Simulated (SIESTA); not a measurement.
# MnPt2 (P-3m1) in SIESTA: settings compared, part 2 of 2

SIESTA 5.4.2.

## Step 4: Single point, LDA, collinear spin, ferromagnetic start, 14.79 Å³/atom

MnPt2.fdf reads:

```
SystemName                      MnPt2
SystemLabel                     MnPt2
NumberOfSpecies                 2
NumberOfAtoms                   3
%block ChemicalSpeciesLabel
  1  78 Pt
  2  25 Mn
%endblock ChemicalSpeciesLabel

LatticeConstant                 1.0 Ang
%block LatticeVectors
     2.8197726289     0.0000000000     0.0000000000
    -1.4098863145     2.4419947296     0.0000000000
     0.0000000000     0.0000000000     6.4442160962
%endblock LatticeVectors
AtomicCoordinatesFormat         Fractional
%block AtomicCoordinatesAndAtomicSpecies
     0.6666666667     0.3333333333     0.3162060000  1  Pt
     0.3333333333     0.6666666667     0.6837940000  1  Pt
     0.0000000000     0.0000000000     0.0000000000  2  Mn
%endblock AtomicCoordinatesAndAtomicSpecies

%block kgrid.MonkhorstPack
    8   0   0  0.0
    0   8   0  0.0
    0   0   3  0.0
%endblock kgrid.MonkhorstPack
XC.Functional                   LDA
XC.Authors                      PW92
PAO.BasisSize                   DZP
PAO.EnergyShift                 0.003 Ry
Mesh.Cutoff                     800 Ry
Spin                            polarized
%block DM.InitSpin
    1   0.000
    2   0.000
    3   4.000
%endblock DM.InitSpin
OccupationFunction              FD
ElectronicTemperature           0.05 eV
MaxSCFIterations                200
SCF.MustConverge                false
SCF.Mixer.Method                Pulay
SCF.Mixer.Weight                0.1
SCF.Mixer.History               10
SCF.DM.Tolerance                5.0e-05
SCF.H.Tolerance                 1.0e-03 eV
WriteForces                     true
Charge.Mulliken                 end
%block PAO.Basis
  Pt 5
  n=5 0 2
    2.732 0.000
  n=6 0 2
    7.210 0.000
  n=5 1 2
    3.260 0.000
  n=6 1 1
    7.210
  n=5 2 2
    5.681 0.000
  Mn 5
  n=3 0 2
    2.743 0.000
  n=4 0 2
    7.580 0.000
  n=3 1 2
    3.076 0.000
  n=4 1 1
    7.580
  n=3 2 2
    5.088 0.000
%endblock PAO.Basis
```

On the command line:

```bash
$ siesta MnPt2.fdf > MnPt2.out 2>&1
```

It took 2.2 min on 1 thread of Arm Neoverse V2, shared host; peak memory 0.39 GiB.

It converged, with:

| Item | Value |
| --- | --- |
| Free energy | -10072.0479 eV |
| Pressure | -8.7 GPa |
| Largest force | 0.034 eV/Å |
| Band gap on the k mesh | none (metal or under the smearing width) |
| Net moment | 4.05 μB per cell |
| Site moments | Pt +0.17; Mn +3.70 μB |

Caveat: short orbitals over semicore shells can move pressures by several GPa; the basis of atomic orbitals isn't converged, which shifts pressures, moduli and gaps.

## Step 5: Single point, LDA, collinear spin, ferromagnetic start, 15.10 Å³/atom

Changes to MnPt2.fdf since step 4:

```diff
@@ -11,5 +11,5 @@
 %block LatticeVectors
-     2.8197726289     0.0000000000     0.0000000000
-    -1.4098863145     2.4419947296     0.0000000000
-     0.0000000000     0.0000000000     6.4442160962
+     2.8392199513     0.0000000000     0.0000000000
+    -1.4196099756     2.4588366048     0.0000000000
+     0.0000000000     0.0000000000     6.4886603702
 %endblock LatticeVectors
```

On the command line:

```bash
$ siesta MnPt2.fdf > MnPt2.out 2>&1
```

Wall time 2.4 min (1 thread of Arm Neoverse V2, shared host); peak memory 0.38 GiB.

The run converged. Its results:

* Free energy: -10071.9877 eV
* Pressure: -12.1 GPa
* Largest force: 0.007 eV/Å
* Band gap on the k mesh: none (metal or under the smearing width)
* Net moment: 4.18 μB per cell
* Site moments: Pt +0.19; Mn +3.81 μB

Caveat: short orbitals over semicore shells can move pressures by several GPa; the basis of atomic orbitals isn't converged, which shifts pressures, moduli and gaps.

## Step 6: Single point, LDA, collinear spin, ferromagnetic start, 15.41 Å³/atom

Changes to MnPt2.fdf since step 5:

```diff
@@ -11,5 +11,5 @@
 %block LatticeVectors
-     2.8392199513     0.0000000000     0.0000000000
-    -1.4196099756     2.4588366048     0.0000000000
-     0.0000000000     0.0000000000     6.4886603702
+     2.8584044518     0.0000000000     0.0000000000
+    -1.4292022259     2.4754508696     0.0000000000
+     0.0000000000     0.0000000000     6.5325040000
 %endblock LatticeVectors
```

Potentials or basis: PseudoDojo 0.4 standard (LDA files), DZP (energy shift 0.003 Ry; two zetas on semicore shells).

On the command line:

```bash
$ siesta < MnPt2.fdf > MnPt2.out 2>&1
```

Wall time 2.3 min (1 thread of Arm Neoverse V2, shared host); peak memory 0.37 GiB.

Results (log left out):

```yaml
Free_energy: -10071.9088 eV
Pressure: -15.1 GPa
Largest_force: 0.034 eV/Å
Band_gap_on_the_k_mesh: none (metal or under the smearing width)
Net_moment: 4.30 μB per cell
Site_moments: Pt +0.20; Mn +3.91 μB
```

Caveat: short orbitals over semicore shells can move pressures by several GPa; the basis of atomic orbitals isn't converged, which shifts pressures, moduli and gaps.

## Step 7: Single point, LDA, collinear spin, ferromagnetic start, 15.72 Å³/atom

Changes to MnPt2.fdf since step 6:

```diff
@@ -11,5 +11,5 @@
 %block LatticeVectors
-     2.8584044518     0.0000000000     0.0000000000
-    -1.4292022259     2.4754508696     0.0000000000
-     0.0000000000     0.0000000000     6.5325040000
+     2.8773348343     0.0000000000     0.0000000000
+    -1.4386674171     2.4918450617     0.0000000000
+     0.0000000000     0.0000000000     6.5757668767
 %endblock LatticeVectors
```

On the command line:

```bash
$ siesta MnPt2.fdf > MnPt2.out 2>&1
```

Wall time 2.4 min (1 thread of Arm Neoverse V2, shared host); peak memory 0.37 GiB.

It converged, with:

* Free energy: -10071.8134 eV
* Pressure: -17.9 GPa
* Largest force: 0.077 eV/Å
* Band gap on the k mesh: none (metal or under the smearing width)
* Net moment: 4.40 μB per cell
* Site moments: Pt +0.21; Mn +3.99 μB

Caveat: short orbitals over semicore shells can move pressures by several GPa; the basis of atomic orbitals isn't converged, which shifts pressures, moduli and gaps.

## Step 8: Single point, LDA, collinear spin, ferromagnetic start, 16.02 Å³/atom

Changes to MnPt2.fdf since step 7:

```diff
@@ -11,5 +11,5 @@
 %block LatticeVectors
-     2.8773348343     0.0000000000     0.0000000000
-    -1.4386674171     2.4918450617     0.0000000000
-     0.0000000000     0.0000000000     6.5757668767
+     2.8960193503     0.0000000000     0.0000000000
+    -1.4480096751     2.5080263272     0.0000000000
+     0.0000000000     0.0000000000     6.6184678581
 %endblock LatticeVectors
```

On the command line:

```bash
$ siesta MnPt2.fdf > MnPt2.out 2>&1
```

Run time: 2 min. Hardware: 1 thread of Arm Neoverse V2, shared host; peak memory 0.37 GiB.

Results (log left out):

```
Free energy            : -10071.7031 eV
Pressure               : -20.3 GPa
Largest force          : 0.114 eV/Å
Band gap on the k mesh : none (metal or under the smearing width)
Net moment             : 4.47 μB per cell
Site moments           : Pt +0.21; Mn +4.05 μB
```

Caveat: short orbitals over semicore shells can move pressures by several GPa; the basis of atomic orbitals isn't converged, which shifts pressures, moduli and gaps.

## Step 9: Single point, LDA, collinear spin, ferromagnetic start, 16.33 Å³/atom

Changes to MnPt2.fdf since step 8:

```diff
@@ -11,5 +11,5 @@
 %block LatticeVectors
-     2.8960193503     0.0000000000     0.0000000000
-    -1.4480096751     2.5080263272     0.0000000000
-     0.0000000000     0.0000000000     6.6184678581
+     2.9144658307     0.0000000000     0.0000000000
+    -1.4572329154     2.5240014479     0.0000000000
+     0.0000000000     0.0000000000     6.6606248409
 %endblock LatticeVectors
```

Potentials or basis: PseudoDojo 0.4 standard (LDA files), DZP (energy shift 0.003 Ry; two zetas on semicore shells).

On the command line:

```bash
$ siesta MnPt2.fdf > MnPt2.out 2>&1
```

Wall time 2 min (1 thread of Arm Neoverse V2, shared host); peak memory 0.36 GiB.

Results (log left out):

| Quantity | Value |
| --- | --- |
| Free energy | -10071.5795 eV |
| Pressure | -22.4 GPa |
| Largest force | 0.155 eV/Å |
| Band gap on the k mesh | none (metal or under the smearing width) |
| Net moment | 4.53 μB per cell |
| Site moments | Pt +0.22; Mn +4.10 μB |

Caveat: short orbitals over semicore shells can move pressures by several GPa; the basis of atomic orbitals isn't converged, which shifts pressures, moduli and gaps.

## Step 10: Equation of state, LDA, collinear spin, ferromagnetic start

This step only gathers the single runs of the series.

What came out:

```
Equilibrium volume                        : 14.15 Å³/atom (rough: see the caveat)
Bulk modulus at fixed shape and positions : 214 GPa (rough)
```

Energy against volume, from the lowest point:
```tsv
volume (Å³/atom)	energy (meV/atom)
14.483	0.00
14.791	12.96
15.099	33.03
15.408	59.31
15.716	91.11
16.024	127.88
16.332	169.08
```

Caveat: the minimum lies near or beyond the end of the volumes run; short orbitals over semicore shells can move pressures by several GPa; the cell was scaled at fixed shape and fractional positions, which overstates the stiffness of a crystal with free parameters, most of all of layers and chains; the basis of atomic orbitals isn't converged, which shifts pressures, moduli and gaps.
